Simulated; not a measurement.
# TiGa3: elastic constants, part 2 of 2

This session takes TiGa3 and sets out to read the electric field gradients at the nuclei and get the elastic tensor.

DFT LDA, scalar-relativistic, plane waves, PAW.

**3. Elastic constants, atoms relaxed**

The input, input.yaml:

```yaml
crystal:
  lattice:
    - [-1.8535347329, 1.8535347329, 4.2889927775]
    - [1.8535347329, -1.8535347329, 4.2889927775]
    - [1.8535347329, 1.8535347329, -4.2889927775]
  atoms:
    - { symbol: Ti, position: [0.0, 0.0, 0.0] }
    - { symbol: Ga, position: [0.5, 0.5, 0.0] }
    - { symbol: Ga, position: [0.75, 0.25, 0.5] }
    - { symbol: Ga, position: [0.25, 0.75, 0.5] }
basis:
  ecutwfc: 420
kpoints:
  mp_grid: { grid: [16, 16, 16] }
hamiltonian:
  xc: lda
scf:
  occupations: { method: fermi_dirac, width: 0.15 }
output:
  forces: true
  stress: true
  eigenvalues: true
elastic:
  mode: relaxed_ion
  amplitude: 0.005
  stencil: two_point
```

Launch:

```
> dft run input.yaml --threads 1 --pin off --max-ram 3072MiB --backend cpu --events-out ev --progress --plain --runs-dir out
```

What it wrote:

```text
Warning: RAYON_NUM_THREADS=1 ignored (pool sized by the plan → 1); use --threads N
band count auto-derived: 33 (N_el = 51.0; filled up to band 26; 31 by the electrons, moments and atoms)
Engine: dft, aarch64-unknown-linux-gnu
Pseudopotentials: kind: paw
Pseudopotential: Ti, paw, valence charge 12, recommended cutoff 420 eV (normal), Ti.paw
Pseudopotential: Ga, paw, valence charge 13, recommended cutoff 420 eV (normal), Ga.paw
Functional definition: SPW92
  exchange = slater_x
  correlation = pw_c
Crystal: 4 atoms, lattice volume = 58.941 Å³
Basis set: ecut = 420 eV, 1147 PW (Γ)
Bands: 33, of which v1, the nominal top of the filled ones, is band 26 counted from 1 (25 counted from 0)
Symmetry: 16 space group operations
Space group: I4/mmm (ITA 139), of the structure as read, at distance tolerance 3.9e-5 Å
k-points: 349 of 4096
Non-local potential: Ti, projectors of the file, l = 0: 3, l = 1: 2, l = 2: 3, l = 3: 1
Non-local potential: Ga, projectors of the file, l = 0: 2, l = 1: 2, l = 2: 3, l = 3: 1
PAW form: soft (Blöchl's): semilocal exchange-correlation on the pseudo side does not see the compensation charge
PAW frozen core: Ti, regenerated for the run's functional, and the local potential with it (the file was generated under x = pbe(κ = 0.804, μ = 0.2195149727645171), c = pbe(β = 0.06672455060314922))
PAW frozen core: Ga, regenerated for the run's functional, and the local potential with it (the file was generated under x = pbe(κ = 0.804, μ = 0.2195149727645171), c = pbe(β = 0.06672455060314922))
PAW one-centre angular grid: Ti, 590 points (default); XC on 64 Gauss nodes
PAW one-centre angular grid: Ga, 590 points (default); XC on 64 Gauss nodes
Initial density: superposition of atomic densities (neutral atoms: chi_scale 0, normalization atom), corrected by the library's trained network
Initial wavefunctions: pseudopotential atomic-orbital guess
Functional: x = slater, c = lda
SCF iter   1: F=—  HF=-13573.089847 eV  |F-HF|=—  |Δ(HF+E_count)|=         —  Δρ=8.07e-3  dr2=2.72e-2  ethr=1.77e-3  ⟨swp⟩=5.3  Hψ=46927  notcnv=0
preconditioner: auto → Kerker (q_TF=auto, 2.663 Å⁻¹)  [metal: Δε(μ)=0.004 eV  Ē_g=17.498 eV  σ=0.150 eV  W_gap=0.01  n_scr=14 (ndim 8)  ℏωp=33.9 eV  f_vac=0.000  D(μ)=1.41/eV (n_scr^D=10)]
SCF iter   2: F=—  HF=-13573.085574 eV  |F-HF|=—  |Δ(HF+E_count)|=   4.27e-3  Δρ=3.82e-3  dr2=8.43e-3  ethr=5.33e-5  ⟨swp⟩=2.0  Hψ=20509  notcnv=0
SCF iter   3: F=—  HF=-13573.084509 eV  |F-HF|=—  |Δ(HF+E_count)|=   1.06e-3  Δρ=1.35e-3  dr2=5.59e-4  ethr=1.65e-5  ⟨swp⟩=2.6  Hψ=19162  notcnv=0
SCF iter   4: F=—  HF=-13573.084191 eV  |F-HF|=—  |Δ(HF+E_count)|=   3.19e-4  Δρ=3.68e-4  dr2=8.58e-5  ethr=1.10e-6  ⟨swp⟩=2.0  Hψ=17836  notcnv=0
SCF iter   5: F=—  HF=-13573.084166 eV  |F-HF|=—  |Δ(HF+E_count)|=   2.50e-5  Δρ=7.18e-5  dr2=4.70e-6  ethr=1.68e-7  ⟨swp⟩=2.1  Hψ=19433  notcnv=0
SCF iter   6: F=—  HF=-13573.084167 eV  |F-HF|=—  |Δ(HF+E_count)|=   1.26e-6  Δρ=1.81e-5  dr2=2.09e-7  ethr=9.22e-9  ⟨swp⟩=2.0  Hψ=18331  notcnv=0
SCF iter   7: F=—  HF=-13573.084167 eV  |F-HF|=—  |Δ(HF+E_count)|=   4.85e-8  Δρ=5.20e-6  dr2=1.66e-8  ethr=4.09e-10  ⟨swp⟩=2.8  Hψ=18763  notcnv=0
SCF iter   8: F=—  HF=-13573.084167 eV  |F-HF|=—  |Δ(HF+E_count)|=  9.71e-10  Δρ=4.24e-6  dr2=1.03e-8  ethr=3.26e-11  ⟨swp⟩=2.0  Hψ=19004  notcnv=0
SCF iter   9: F=—  HF=-13573.084167 eV  |F-HF|=—  |Δ(HF+E_count)|=   7.35e-9  Δρ=1.50e-6  dr2=1.79e-9  ethr=2.02e-11  ⟨swp⟩=2.0  Hψ=18108  notcnv=0
SCF iter  10: F=—  HF=-13573.084167 eV  |F-HF|=—  |Δ(HF+E_count)|=  9.97e-10  Δρ=3.55e-7  dr2=1.14e-10  ethr=3.51e-12  ⟨swp⟩=2.0  Hψ=18940  notcnv=0
SCF iter  11: F=—  HF=-13573.084167 eV  |F-HF|=—  |Δ(HF+E_count)|=  6.18e-11  Δρ=5.15e-8  dr2=2.33e-12  ethr=2.24e-13 (applied; sched 1.00e-12)  ⟨swp⟩=2.0  Hψ=19023  notcnv=0
SCF iter  12: F=—  HF=-13573.084167 eV  |F-HF|=—  |Δ(HF+E_count)|=  3.64e-12  Δρ=2.57e-8  dr2=4.16e-13  ethr=4.58e-15 (applied; sched 1.00e-12)  ⟨swp⟩=2.0  Hψ=18911  notcnv=0
SCF iter  13: F=-13573.084167 eV  HF=-13573.084167 eV  |F-HF|=1.82e-12  |Δ(HF+E_count)|=  1.82e-12  Δρ=7.45e-9  dr2=4.26e-14  ethr=1.00e-12  ⟨swp⟩=4.2  Hψ=38970  notcnv=0
SCF 1 converged in 13 iterations: F = -13573.084167 eV  dr2 = 4.26e-14
Crystal: 4 atoms, lattice volume = 58.646 Å³
Basis set: ecut = 420 eV, 1139 PW (Γ)
Symmetry: 8 space group operations
k-points: 621 of 4096
Initial density: handed on by an earlier stage of this run
Initial wavefunctions: pseudopotential atomic-orbital guess (no wavefunctions were taken with the density)
iter 1 solved again at ethr=1.28e-4 eV; its pass at ethr=3.10e-3 eV (dr2=6.52e-2 eV) is discarded
SCF iter   1: F=—  HF=-13573.102282 eV  |F-HF|=—  |Δ(HF+E_count)|=         —  Δρ=1.71e-2  dr2=6.52e-2  ethr=1.28e-4  ⟨swp⟩=1.0  Hψ=103954  notcnv=0
preconditioner: auto → Kerker (q_TF=auto, 2.666 Å⁻¹)  [metal: Δε(μ)=0.006 eV  Ē_g=17.386 eV  σ=0.150 eV  W_gap=0.01  n_scr=14 (ndim 8)  ℏωp=33.9 eV  f_vac=0.000  D(μ)=1.38/eV (n_scr^D=10)]
SCF iter   2: F=—  HF=-13573.086189 eV  |F-HF|=—  |Δ(HF+E_count)|=   1.61e-2  Δρ=7.42e-3  dr2=1.34e-2  ethr=1.28e-4  ⟨swp⟩=2.5  Hψ=34481  notcnv=0
SCF iter   3: F=—  HF=-13573.083489 eV  |F-HF|=—  |Δ(HF+E_count)|=   2.70e-3  Δρ=2.01e-3  dr2=1.14e-3  ethr=2.63e-5  ⟨swp⟩=2.0  Hψ=32217  notcnv=0
SCF iter   4: F=—  HF=-13573.083025 eV  |F-HF|=—  |Δ(HF+E_count)|=   4.63e-4  Δρ=5.39e-4  dr2=1.07e-4  ethr=2.23e-6  ⟨swp⟩=2.1  Hψ=32336  notcnv=0
SCF iter   5: F=—  HF=-13573.083134 eV  |F-HF|=—  |Δ(HF+E_count)|=   1.09e-4  Δρ=9.85e-5  dr2=4.46e-6  ethr=2.10e-7  ⟨swp⟩=2.0  Hψ=33825  notcnv=0
SCF iter   6: F=—  HF=-13573.083131 eV  |F-HF|=—  |Δ(HF+E_count)|=   3.05e-6  Δρ=3.44e-5  dr2=5.44e-7  ethr=8.74e-9  ⟨swp⟩=2.1  Hψ=32114  notcnv=0
SCF iter   7: F=—  HF=-13573.083131 eV  |F-HF|=—  |Δ(HF+E_count)|=   2.36e-7  Δρ=1.87e-5  dr2=1.70e-7  ethr=1.07e-9  ⟨swp⟩=2.0  Hψ=33773  notcnv=0
SCF iter   8: F=—  HF=-13573.083131 eV  |F-HF|=—  |Δ(HF+E_count)|=   7.25e-8  Δρ=7.76e-6  dr2=3.63e-8  ethr=3.33e-10  ⟨swp⟩=2.0  Hψ=29862  notcnv=0
SCF iter   9: F=—  HF=-13573.083131 eV  |F-HF|=—  |Δ(HF+E_count)|=   1.43e-8  Δρ=1.82e-6  dr2=2.06e-9  ethr=7.11e-11  ⟨swp⟩=2.0  Hψ=31271  notcnv=0
SCF iter  10: F=—  HF=-13573.083131 eV  |F-HF|=—  |Δ(HF+E_count)|=  9.70e-10  Δρ=2.75e-7  dr2=6.73e-11  ethr=4.03e-12  ⟨swp⟩=2.0  Hψ=33394  notcnv=0
SCF iter  11: F=—  HF=-13573.083131 eV  |F-HF|=—  |Δ(HF+E_count)|=  2.18e-11  Δρ=5.34e-8  dr2=2.51e-12  ethr=1.32e-13 (applied; sched 1.00e-12)  ⟨swp⟩=2.1  Hψ=32049  notcnv=0
SCF iter  12: F=—  HF=-13573.083131 eV  |F-HF|=—  |Δ(HF+E_count)|=    0.00e0  Δρ=1.60e-8  dr2=1.40e-13  ethr=4.91e-15 (applied; sched 1.00e-12)  ⟨swp⟩=2.2  Hψ=34501  notcnv=0
SCF iter  13: F=-13573.083131 eV  HF=-13573.083131 eV  |F-HF|=0.00e0  |Δ(HF+E_count)|=    0.00e0  Δρ=5.89e-9  dr2=2.00e-14  ethr=1.00e-12  ⟨swp⟩=4.0  Hψ=69243  notcnv=0
SCF 2 converged in 13 iterations: F = -13573.083131 eV  dr2 = 2.00e-14
relax step   1: F+E_penalty+E_count = -13573.08313101 eV  Δ(F+E_penalty+E_count) = +0.000e0 eV  max|allowed force component| = 7.827e-4 eV/Å  Δτ_max = 0.0000 Å  (13 SCF iters, accepted)
Initial wavefunctions: those handed on with the density
iter 1 solved again at ethr=3.49e-11 eV; its pass at ethr=3.10e-3 eV (dr2=1.78e-8 eV) is discarded
SCF iter   1: F=—  HF=-13573.083131 eV  |F-HF|=—  |Δ(HF+E_count)|=         —  Δρ=6.52e-6  dr2=7.55e-9  ethr=3.49e-11  ⟨swp⟩=2.0  Hψ=85964  notcnv=0
preconditioner: auto → Kerker (q_TF=auto, 2.666 Å⁻¹)  [metal: Δε(μ)=0.002 eV  Ē_g=17.519 eV  σ=0.150 eV  W_gap=0.00  n_scr=14 (ndim 8)  ℏωp=33.9 eV  f_vac=0.000  D(μ)=1.41/eV (n_scr^D=10)]
SCF iter   2: F=—  HF=-13573.083131 eV  |F-HF|=—  |Δ(HF+E_count)|=  4.00e-10  Δρ=3.62e-6  dr2=2.91e-9  ethr=1.48e-11  ⟨swp⟩=1.0  Hψ=20492  notcnv=0
SCF iter   3: F=—  HF=-13573.083131 eV  |F-HF|=—  |Δ(HF+E_count)|=  2.95e-10  Δρ=3.59e-7  dr2=9.27e-11  ethr=5.70e-12  ⟨swp⟩=1.6  Hψ=20979  notcnv=0
SCF iter   4: F=—  HF=-13573.083131 eV  |F-HF|=—  |Δ(HF+E_count)|=  3.27e-11  Δρ=9.35e-8  dr2=8.98e-12  ethr=1.82e-13 (applied; sched 1.00e-12)  ⟨swp⟩=2.8  Hψ=32741  notcnv=0
SCF iter   5: F=—  HF=-13573.083131 eV  |F-HF|=—  |Δ(HF+E_count)|=  7.28e-12  Δρ=4.53e-8  dr2=7.49e-13  ethr=1.76e-14 (applied; sched 1.00e-12)  ⟨swp⟩=2.0  Hψ=33862  notcnv=0
SCF iter   6: F=—  HF=-13573.083131 eV  |F-HF|=—  |Δ(HF+E_count)|=  1.82e-12  Δρ=1.74e-8  dr2=1.06e-13  ethr=1.47e-15 (applied; sched 1.00e-12)  ⟨swp⟩=2.0  Hψ=33852  notcnv=0
iter 7 did not close the SCF: its close was put off for the readings that it lacked (scf_convergence_deferred on its scf_iter line)
SCF iter   7: F=-13573.083131 eV  HF=-13573.083131 eV  |F-HF|=1.82e-12  |Δ(HF+E_count)|=  1.82e-12  Δρ=5.18e-9  dr2=1.18e-14  ethr=2.09e-16 (applied; sched 1.00e-12)  ⟨swp⟩=2.0  Hψ=32937  notcnv=0  defer=1
iter 8 did not close the SCF: its close was put off for the readings that it lacked (scf_convergence_deferred on its scf_iter line)
SCF iter   8: F=-13573.083131 eV  HF=-13573.083131 eV  |F-HF|=1.82e-12  |Δ(HF+E_count)|=    0.00e0  Δρ=9.83e-10  dr2=4.11e-16  ethr=1.96e-16 (applied; sched 1.00e-12)  ⟨swp⟩=1.0  Hψ=20492  notcnv=0  defer=1
iter 9 did not close the SCF: its close was put off for the readings that it lacked (scf_convergence_deferred on its scf_iter line)
SCF iter   9: F=-13573.083131 eV  HF=-13573.083131 eV  |F-HF|=1.82e-12  |Δ(HF+E_count)|=    0.00e0  Δρ=4.74e-10  dr2=7.36e-17  ethr=1.96e-16 (applied; sched 1.00e-12)  ⟨swp⟩=1.0  Hψ=20492  notcnv=0  defer=1
iter 10 did not close the SCF: its close was put off for the readings that it lacked (scf_convergence_deferred on its scf_iter line)
SCF iter  10: F=-13573.083131 eV  HF=-13573.083131 eV  |F-HF|=3.64e-12  |Δ(HF+E_count)|=    0.00e0  Δρ=1.17e-10  dr2=5.24e-18  ethr=1.96e-16 (applied; sched 1.00e-12)  ⟨swp⟩=1.0  Hψ=20492  notcnv=0  defer=1
SCF iter  11: F=-13573.083131 eV  HF=-13573.083131 eV  |F-HF|=1.82e-12  |Δ(HF+E_count)|=  3.64e-12  Δρ=2.37e-11  dr2=1.66e-19  ethr=1.00e-12  ⟨swp⟩=1.0  Hψ=43471  notcnv=0
SCF 3 converged in 11 iterations: F = -13573.083131 eV  dr2 = 1.66e-19
relax step   2: F+E_penalty+E_count = -13573.08313111 eV  Δ(F+E_penalty+E_count) = -1.082e-7 eV  max|allowed force component| = 3.205e-4 eV/Å  Δτ_max = 0.0001 Å  (11 SCF iters, accepted)
SCF iter   1: F=—  HF=-13573.083131 eV  |F-HF|=—  |Δ(HF+E_count)|=         —  Δρ=4.52e-6  dr2=3.62e-9  ethr=7.11e-11  ⟨swp⟩=6.6  Hψ=95346  notcnv=0
SCF iter   2: F=—  HF=-13573.083131 eV  |F-HF|=—  |Δ(HF+E_count)|=  1.86e-10  Δρ=2.52e-6  dr2=1.41e-9  ethr=7.11e-12  ⟨swp⟩=1.0  Hψ=25461  notcnv=0
SCF iter   3: F=—  HF=-13573.083131 eV  |F-HF|=—  |Δ(HF+E_count)|=  1.55e-10  Δρ=2.55e-7  dr2=4.38e-11  ethr=2.76e-12  ⟨swp⟩=1.7  Hψ=21239  notcnv=0
SCF iter   4: F=—  HF=-13573.083131 eV  |F-HF|=—  |Δ(HF+E_count)|=  1.09e-11  Δρ=5.79e-8  dr2=3.20e-12  ethr=8.59e-14 (applied; sched 1.00e-12)  ⟨swp⟩=2.2  Hψ=25803  notcnv=0
SCF iter   5: F=—  HF=-13573.083131 eV  |F-HF|=—  |Δ(HF+E_count)|=  3.64e-12  Δρ=2.66e-8  dr2=2.83e-13  ethr=6.27e-15 (applied; sched 1.00e-12)  ⟨swp⟩=2.0  Hψ=33263  notcnv=0
iter 6 did not close the SCF: its close was put off for the readings that it lacked (scf_convergence_deferred on its scf_iter line)
SCF iter   6: F=-13573.083131 eV  HF=-13573.083131 eV  |F-HF|=7.28e-12  |Δ(HF+E_count)|=    0.00e0  Δρ=1.15e-8  dr2=4.86e-14  ethr=5.55e-16 (applied; sched 1.00e-12)  ⟨swp⟩=2.0  Hψ=33801  notcnv=0  defer=1
iter 7 did not close the SCF: its close was put off for the readings that it lacked (scf_convergence_deferred on its scf_iter line)
SCF iter   7: F=-13573.083131 eV  HF=-13573.083131 eV  |F-HF|=1.82e-12  |Δ(HF+E_count)|=  1.82e-12  Δρ=3.58e-9  dr2=5.31e-15  ethr=1.96e-16 (applied; sched 1.00e-12)  ⟨swp⟩=2.0  Hψ=29130  notcnv=0  defer=1
iter 8 did not close the SCF: its close was put off for the readings that it lacked (scf_convergence_deferred on its scf_iter line)
SCF iter   8: F=-13573.083131 eV  HF=-13573.083131 eV  |F-HF|=1.82e-12  |Δ(HF+E_count)|=  1.82e-12  Δρ=7.94e-10  dr2=2.69e-16  ethr=1.96e-16 (applied; sched 1.00e-12)  ⟨swp⟩=1.0  Hψ=20492  notcnv=0  defer=1
iter 9 did not close the SCF: its close was put off for the readings that it lacked (scf_convergence_deferred on its scf_iter line)
SCF iter   9: F=-13573.083131 eV  HF=-13573.083131 eV  |F-HF|=1.82e-12  |Δ(HF+E_count)|=  3.64e-12  Δρ=3.86e-10  dr2=5.12e-17  ethr=1.96e-16 (applied; sched 1.00e-12)  ⟨swp⟩=1.0  Hψ=20492  notcnv=0  defer=1
SCF iter  10: F=-13573.083131 eV  HF=-13573.083131 eV  |F-HF|=1.82e-12  |Δ(HF+E_count)|=  1.82e-12  Δρ=7.31e-11  dr2=1.77e-18  ethr=1.00e-12  ⟨swp⟩=2.0  Hψ=51751  notcnv=0
SCF 4 converged in 10 iterations: F = -13573.083131 eV  dr2 = 1.77e-18
relax step   3: F+E_penalty+E_count = -13573.08313114 eV  Δ(F+E_penalty+E_count) = -2.180e-8 eV  max|allowed force component| = 2.591e-9 eV/Å  Δτ_max = 0.0001 Å  (10 SCF iters, accepted)
[... from here on, the SCF cycles and remarks between the steps are left out ...]
relax step   1: F+E_penalty+E_count = -13573.08314982 eV  Δ(F+E_penalty+E_count) = +0.000e0 eV  max|allowed force component| = 8.632e-4 eV/Å  Δτ_max = 0.0000 Å  (14 SCF iters, accepted)
relax step   2: F+E_penalty+E_count = -13573.08314996 eV  Δ(F+E_penalty+E_count) = -1.362e-7 eV  max|allowed force component| = 3.380e-4 eV/Å  Δτ_max = 0.0001 Å  (11 SCF iters, accepted)
relax step   3: F+E_penalty+E_count = -13573.08314999 eV  Δ(F+E_penalty+E_count) = -2.466e-8 eV  max|allowed force component| = 2.149e-9 eV/Å  Δτ_max = 0.0001 Å  (11 SCF iters, accepted)
relax step   1: F+E_penalty+E_count = -13573.08376015 eV  Δ(F+E_penalty+E_count) = +0.000e0 eV  max|allowed force component| = 1.190e-2 eV/Å  Δτ_max = 0.0000 Å  (11 SCF iters, accepted)
relax step   2: F+E_penalty+E_count = -13573.08377181 eV  Δ(F+E_penalty+E_count) = -1.166e-5 eV  max|allowed force component| = 4.733e-3 eV/Å  Δτ_max = 0.0007 Å  (8 SCF iters, accepted)
relax step   3: F+E_penalty+E_count = -13573.08377400 eV  Δ(F+E_penalty+E_count) = -2.191e-6 eV  max|allowed force component| = 1.196e-5 eV/Å  Δτ_max = 0.0005 Å  (12 SCF iters, accepted)
relax step   1: F+E_penalty+E_count = -13573.08376015 eV  Δ(F+E_penalty+E_count) = +0.000e0 eV  max|allowed force component| = 1.190e-2 eV/Å  Δτ_max = 0.0000 Å  (11 SCF iters, accepted)
iter 1 solved again at ethr=2.00e-9 eV; its pass at ethr=3.10e-3 eV (dr2=1.02e-6 eV) is discarded
SCF iter   1: F=—  HF=-13573.083772 eV  |F-HF|=—  |Δ(HF+E_count)|=         —  Δρ=5.01e-5  dr2=1.00e-6  ethr=2.00e-9  ⟨swp⟩=2.0  Hψ=133841  notcnv=0
SCF iter   2: F=—  HF=-13573.083772 eV  |F-HF|=—  |Δ(HF+E_count)|=   1.69e-7  Δρ=2.86e-5  dr2=4.17e-7  ethr=1.96e-9  ⟨swp⟩=1.0  Hψ=36234  notcnv=0
SCF iter   3: F=—  HF=-13573.083772 eV  |F-HF|=—  |Δ(HF+E_count)|=   1.11e-7  Δρ=4.21e-6  dr2=8.72e-9  ethr=8.17e-10  ⟨swp⟩=2.2  Hψ=47186  notcnv=0
SCF iter   4: F=—  HF=-13573.083772 eV  |F-HF|=—  |Δ(HF+E_count)|=   2.37e-9  Δρ=5.50e-7  dr2=1.01e-10  ethr=1.71e-11  ⟨swp⟩=2.4  Hψ=57231  notcnv=0
SCF iter   5: F=—  HF=-13573.083772 eV  |F-HF|=—  |Δ(HF+E_count)|=  1.09e-11  Δρ=1.85e-7  dr2=1.40e-11  ethr=1.98e-13 (applied; sched 1.00e-12)  ⟨swp⟩=2.0  Hψ=59728  notcnv=0
SCF iter   6: F=—  HF=-13573.083772 eV  |F-HF|=—  |Δ(HF+E_count)|=  5.46e-12  Δρ=1.07e-7  dr2=4.50e-12  ethr=2.74e-14 (applied; sched 1.00e-12)  ⟨swp⟩=2.0  Hψ=59810  notcnv=0
SCF iter   7: F=—  HF=-13573.083772 eV  |F-HF|=—  |Δ(HF+E_count)|=  7.28e-12  Δρ=4.18e-8  dr2=7.43e-13  ethr=8.82e-15 (applied; sched 1.00e-12)  ⟨swp⟩=2.0  Hψ=52357  notcnv=0
SCF iter   8: F=-13573.083772 eV  HF=-13573.083772 eV  |F-HF|=1.82e-12  |Δ(HF+E_count)|=    0.00e0  Δρ=1.13e-8  dr2=5.23e-14  ethr=1.00e-12  ⟨swp⟩=3.0  Hψ=138371  notcnv=0
SCF 17 converged in 8 iterations: F = -13573.083772 eV  dr2 = 5.23e-14
relax step   2: F+E_penalty+E_count = -13573.08377181 eV  Δ(F+E_penalty+E_count) = -1.166e-5 eV  max|allowed force component| = 4.733e-3 eV/Å  Δτ_max = 0.0007 Å  (8 SCF iters, accepted)
SCF iter   1: F=—  HF=-13573.083774 eV  |F-HF|=—  |Δ(HF+E_count)|=         —  Δρ=3.31e-5  dr2=4.36e-7  ethr=8.55e-9  ⟨swp⟩=5.6  Hψ=141900  notcnv=0
SCF iter   2: F=—  HF=-13573.083774 eV  |F-HF|=—  |Δ(HF+E_count)|=   7.31e-8  Δρ=1.89e-5  dr2=1.80e-7  ethr=8.55e-10  ⟨swp⟩=1.0  Hψ=45018  notcnv=0
SCF iter   3: F=—  HF=-13573.083774 eV  |F-HF|=—  |Δ(HF+E_count)|=   4.82e-8  Δρ=2.79e-6  dr2=4.05e-9  ethr=3.54e-10  ⟨swp⟩=2.1  Hψ=46060  notcnv=0
Step cancelled. What follows is not a result of the run: it is the report of the last solve that finished, which converged after 8 SCF iterations.
Free energy (F): -13573.083772 eV
Harris-Foulkes:  -13573.083772 eV  (|F-HF|=1.82e-12)
Internal energy: -13572.975499 eV  (E = F + TS)
E sigma→0 (E₀):  -13573.029635 eV
Entropy (-TS):   -0.108273 eV (-27.068 meV/atom)
Fermi energy:    13.483315 eV
--- Per-component energies (eV) ---
  E_band       = -117.650019
  E_kinetic    = 628.074509
  E_local      = -5552.097934  (includes V_loc(G=0)·N_el)
  E_nonlocal   = 1287.809747
  E_hartree    = 2613.310076
  E_xc         = -308.858473
  E_vxc        = -304.709916  (∫ρ·V_xc dr)
  E_paw        = -6731.750259  (= ΣΔE_a)
  E_vpaw       = -1403.346226  (= ΣTr[D̂ρ^β])
  E_aug_tail   = -0.000342  (compensation charges beyond the density's cutoff)
  E_ewald      = -5514.974214
  E_core_change = 5.511390  (= ΣΔE_core)
  E_smearing   = -0.108273  (= −TS)
  E_closure    = 0.000000  (closes the sum)
  Σ components = -13573.083772   (vs F -13573.083772, Δ=0.00e0)
--- Forces (eV/Å), atoms counted from 1 ---
  atom   1  Ti     0.00000000     0.00000000     0.00000000
  atom   2  Ga     0.00000000     0.00000000     0.00000000
  atom   3  Ga     0.00000000     0.00473261     0.00002693
  atom   4  Ga     0.00000000    -0.00473261    -0.00002693
  max |Σ_I F_I| component: 3.39e-21 eV/Å
End of that report.
Error: SIGTERM received: cancelled by the caller after 3 completed SCF iterations
```

Wall time 26 min (1 thread of Arm Neoverse V1, shared host).

The run hit its time limit, so its numbers aren't used.

**4. Summary of results**

This closing draws on all 2 parts.

```
             quantity                   value
largest V_zz, in size  10.45 ×10²¹ V/m² at Ga
```

What this shows: 1 run did not end normally (timeout), so the aim is met only in part. The largest field gradient is at Ga2 (10.45 ×10²¹ V/m²); where the nucleus has a quadrupole moment, the product sets the coupling seen in NMR or NQR. η is zero at all sites: each lies on an axis of threefold or higher symmetry, or has no gradient. For a metal these values are sensitive to the k mesh.
